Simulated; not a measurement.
# AlBW: structure and electronic properties, part 4 of 4

The task, for AlBW: find the equilibrium cell, see whether it has a gap, which orbitals make up the states near it and how charge is shared and compare with the cell as listed.

DFT PBE, scalar-relativistic, plane waves, PAW.

## Step 7: Changed: occupations.method tetrahedron, width left out

The input, input.yaml:

```yaml
crystal:
  lattice:
    - [1.60298037, -6.95869978, 0.0]
    - [1.60298037, 6.95869978, 0.0]
    - [0.0, 0.0, 3.10444525]
  atoms:
    - { symbol: Al, position: [0.69986153, 0.30013847, 0.75] }
    - { symbol: Al, position: [0.30013847, 0.69986153, 0.25] }
    - { symbol: B, position: [0.53451529, 0.46548471, 0.75] }
    - { symbol: B, position: [0.46548471, 0.53451529, 0.25] }
    - { symbol: W, position: [0.09041825, 0.90958175, 0.25] }
    - { symbol: W, position: [0.90958175, 0.09041825, 0.75] }
basis:
  ecutwfc: 420
kpoints:
  mp_grid: { grid: [12, 12, 12] }
hamiltonian:
  xc: pbe
scf:
  occupations: { method: tetrahedron }
output:
  forces: true
  eigenvalues: true
  stress: true
```

Launch:

```bash
> dft run input.yaml --threads 1 --pin off --max-ram 2560MiB --backend cpu --events-out ev --progress --plain --runs-dir out
```

Output (excerpt; [...] marks lines left out):

```text
Warning: output.forces, output.stress, relax.cell or npt_langevin: where a Kohn–Sham band that disperses or a degenerate level is filled in part under the method tetrahedron, the forces or the stress that this run publishes need not agree with its energy (scf.occupations.method in the [...]
Warning: RAYON_NUM_THREADS=1 ignored (pool sized by the plan → 1); use --threads N
[...]
Pseudopotentials: kind: paw
Pseudopotential: Al, paw, valence charge 3, recommended cutoff 420 eV (normal), Al.paw
Pseudopotential: B, paw, valence charge 3, recommended cutoff 420 eV (normal), B.paw
[...]
--- Forces (eV/Å), atoms counted from 1 ---
  atom   1  Al     0.00000000    -0.08631212     0.00000000
  atom   2  Al     0.00000000     0.08631212     0.00000000
  atom   3  B      0.00000000     0.04153786     0.00000000
  atom   4  B      0.00000000    -0.04153786     0.00000000
  atom   5  W      0.00000000     0.02309849     0.00000000
  atom   6  W      0.00000000    -0.02309849     0.00000000
[...]
--- Stress (GPa, compression-positive) ---
        3.580611       0.000000       0.000000
        0.000000       3.493364       0.000000
        0.000000       0.000000       4.076556
  P = ⅓ Tr σ = 3.7168 GPa (37.168 kbar)
--- Band table (eV; the first three rows and the last of 301) ---
[... band rows left out ...]
[...]
```

Wall time 27 s (1 thread of Arm Neoverse V1, shared host); peak memory 0.63 GiB.

| run | ending | energy change | pressure (GPa) | gap (eV) | force (eV/Å) | cycles | time |
| --- | --- | --- | --- | --- | --- | --- | --- |
| step 6 | converged | 0 | 3.7 | 0.00 | 0.10 | 6 | 39 s |
| variant | converged | -0.1 meV/atom (σ→0) | 3.7 | 0.00 | 0.09 | 6 | 27 s |

Changing the smearing hardly moves the energy: -0.1 meV/atom.

## Step 8: Atoms relaxed in the listed cell

The input, input.yaml:

```yaml
crystal:
  lattice:
    - [1.60298037, -6.95869978, 0.0]
    - [1.60298037, 6.95869978, 0.0]
    - [0.0, 0.0, 3.10444525]
  atoms:
    - { symbol: Al, position: [0.69986153, 0.30013847, 0.75] }
    - { symbol: Al, position: [0.30013847, 0.69986153, 0.25] }
    - { symbol: B, position: [0.53451529, 0.46548471, 0.75] }
    - { symbol: B, position: [0.46548471, 0.53451529, 0.25] }
    - { symbol: W, position: [0.09041825, 0.90958175, 0.25] }
    - { symbol: W, position: [0.90958175, 0.09041825, 0.75] }
basis:
  ecutwfc: 420
kpoints:
  mp_grid: { grid: [12, 12, 12] }
hamiltonian:
  xc: pbe
scf:
  occupations: { method: gaussian, width: 0.1 }
output:
  forces: true
  stress: true
  eigenvalues: true
relax:
  adjacent_minimum: "off"
  f_tol: 0.01
  max_steps: 40
```

Launch:

```bash
> dft run input.yaml --threads 1 --pin off --max-ram 2560MiB --backend cpu --events-out ev --progress --plain --runs-dir out
```

Output (excerpt; [...] marks lines left out):

```text
Warning: output.stress: scf.convergence.dr2_threshold = 1e-7 eV (the SCF's general default) is looser than the 6e-10 eV advised for a printed stress (1e-10 eV for each atom of the cell: 6). What an SCF threshold leaves in a stress goes as its square root, and in the free energy as the [...]
Warning: RAYON_NUM_THREADS=1 ignored (pool sized by the plan → 1); use --threads N
[...]
Pseudopotentials: kind: paw
Pseudopotential: Al, paw, valence charge 3, recommended cutoff 420 eV (normal), Al.paw
Pseudopotential: B, paw, valence charge 3, recommended cutoff 420 eV (normal), B.paw
[...]
--- Relaxed structure (4 steps of the walk, 4 accepted, 0 SCFs on fresh bases) ---
  F+E_penalty+E_count = -22158.27205609 eV   max|allowed force component| = 2.656e-3 eV/Å
  atoms:
    - { symbol: Al, position: [0.7002721560006643, 0.2997278439993357, 0.7499999999999999] }
    - { symbol: Al, position: [0.2997278439993357, 0.7002721560006643, 0.24999999999999997] }
    - { symbol: B, position: [0.5342961184622973, 0.46570388153770265, 0.7499999999999999] }
    - { symbol: B, position: [0.46570388153770265, 0.5342961184622973, 0.24999999999999997] }
    - { symbol: W, position: [0.09046609924641896, 0.909533900753581, 0.24999999999999997] }
    - { symbol: W, position: [0.909533900753581, 0.09046609924641896, 0.7499999999999999] }
```

Wall time 2 min (1 thread of Arm Neoverse V1, shared host); peak memory 0.65 GiB.

The steps of the relaxation:

| step | E - E(step 1) (eV/cell) | largest force component (eV/Å) |
| --- | --- | --- |
| 1 | 0.0000 | 0.0979 |
| 2 | -0.0006 | 0.0366 |
| 3 | -0.0007 | 0.0162 |
| 4 | -0.0007 | 0.0027 |

Step 1 is the start.

## Step 9: Changing settings: occupations.method tetrahedron, mixing.algorithm broyden, mixing.beta 0.3, width left out

The input, input.yaml:

```yaml
crystal:
  lattice:
    - [1.60298037, -6.95869978, 0.0]
    - [1.60298037, 6.95869978, 0.0]
    - [0.0, 0.0, 3.10444525]
  atoms:
    - { symbol: Al, position: [0.700272156, 0.299727844, 0.75] }
    - { symbol: Al, position: [0.299727844, 0.700272156, 0.25] }
    - { symbol: B, position: [0.5342961185, 0.4657038815, 0.75] }
    - { symbol: B, position: [0.4657038815, 0.5342961185, 0.25] }
    - { symbol: W, position: [0.0904660992, 0.9095339008, 0.25] }
    - { symbol: W, position: [0.9095339008, 0.0904660992, 0.75] }
basis:
  ecutwfc: 420
kpoints:
  mp_grid: { grid: [12, 12, 12] }
hamiltonian:
  xc: pbe
scf:
  occupations: { method: tetrahedron }
  mixing: { algorithm: broyden, beta: 0.3 }
output:
  forces: true
  eigenvalues: true
  stress: true
```

Launch:

```bash
> dft run input.yaml --threads 1 --pin off --max-ram 2560MiB --backend cpu --events-out ev --progress --plain --runs-dir out
```

Output (excerpt; [...] marks lines left out):

```text
Warning: output.forces, output.stress, relax.cell or npt_langevin: where a Kohn–Sham band that disperses or a degenerate level is filled in part under the method tetrahedron, the forces or the stress that this run publishes need not agree with its energy (scf.occupations.method in the [...]
Warning: RAYON_NUM_THREADS=1 ignored (pool sized by the plan → 1); use --threads N
[...]
Pseudopotentials: kind: paw
Pseudopotential: Al, paw, valence charge 3, recommended cutoff 420 eV (normal), Al.paw
Pseudopotential: B, paw, valence charge 3, recommended cutoff 420 eV (normal), B.paw
[...]
--- Forces (eV/Å), atoms counted from 1 ---
  atom   1  Al     0.00000000     0.01367562     0.00000000
  atom   2  Al     0.00000000    -0.01367562     0.00000000
  atom   3  B      0.00000000    -0.01952375     0.00000000
  atom   4  B      0.00000000     0.01952375     0.00000000
  atom   5  W      0.00000000     0.00721083     0.00000000
  atom   6  W      0.00000000    -0.00721083     0.00000000
[...]
--- Stress (GPa, compression-positive) ---
        3.593371       0.000000       0.000000
        0.000000       3.224252       0.000000
        0.000000       0.000000       4.114023
  P = ⅓ Tr σ = 3.6439 GPa (36.439 kbar)
--- Band table (eV; the first three rows and the last of 301) ---
[... band rows left out ...]
[...]
```

Run time: 31 s. Hardware: 1 thread of Arm Neoverse V1, shared host; peak memory 0.63 GiB.

| run | ending | energy change | pressure (GPa) | gap (eV) | force (eV/Å) | cycles | time |
| --- | --- | --- | --- | --- | --- | --- | --- |
| step 8 | converged | 0 | 3.6 | 0.00 | 0.00 | - | 2 min |
| variant | converged | -0.1 meV/atom (σ→0) | 3.6 | 0.00 | 0.02 | 7 | 31 s |

Changing the smearing and mixing leaves the energy as it was (-0.1 meV/atom).

## Step 10: Results

This closing draws on all 4 parts. Changes of volume or cell count from the first structure of part 1.

```
                                                                                                                   quantity                                                                       value
                                                                                                relaxed cell (conventional)  a = 3.220 Å, b = 13.993 Å, c = 3.122 Å, α = 90.00°, β = 90.00°, γ = 90.00°
                                                                                                       space group (0.01 Å)                                                               Cmcm (No. 63)
                                                                                                                     volume                                                               11.72 Å³/atom
                                                    formation energy (elements from runs with the same settings, not shown)                                                               -0.30 eV/atom
                                                                                                                        gap                                                                none (metal)
                                                                                                  states at the Fermi level                                                        1.13 per eV per cell
                                                                                                              Bader charges                                                Al +1.27, B -0.90, W -0.37 e
                                                                                                                listed cell              2.1 meV/atom above the relaxed cell, 3.7 GPa, gap none (metal)
                                                                                                 listed cell, atoms relaxed              2.0 meV/atom above the relaxed cell, 3.6 GPa, gap none (metal)
                              step 4, run with ecutwfc 300 eV, scf.algorithm density_mixing, accuracy high (against step 3)                       +42.6 meV/atom; the pressure goes from 0.0 to 0.8 GPa
                                           step 7, run with occupations.method tetrahedron, width left out (against step 6)                                                               -0.1 meV/atom
step 9, run with occupations.method tetrahedron, mixing.algorithm broyden, mixing.beta 0.3, width left out (against step 8)                                                               -0.1 meV/atom
```

What this shows: Relaxation raised the volume by 1.5 %. There is no gap at this level. Of the projected weight within 0.25 eV of the Fermi level, the largest part is W 5d (73 %). Charge transfer between the atoms is strong (Bader charges up to 1.3 e). Held at the listed cell, the crystal is under 3.6 GPa and lies 2.0 meV/atom higher. Spin-orbit coupling is left out, which matters for the bands of W.
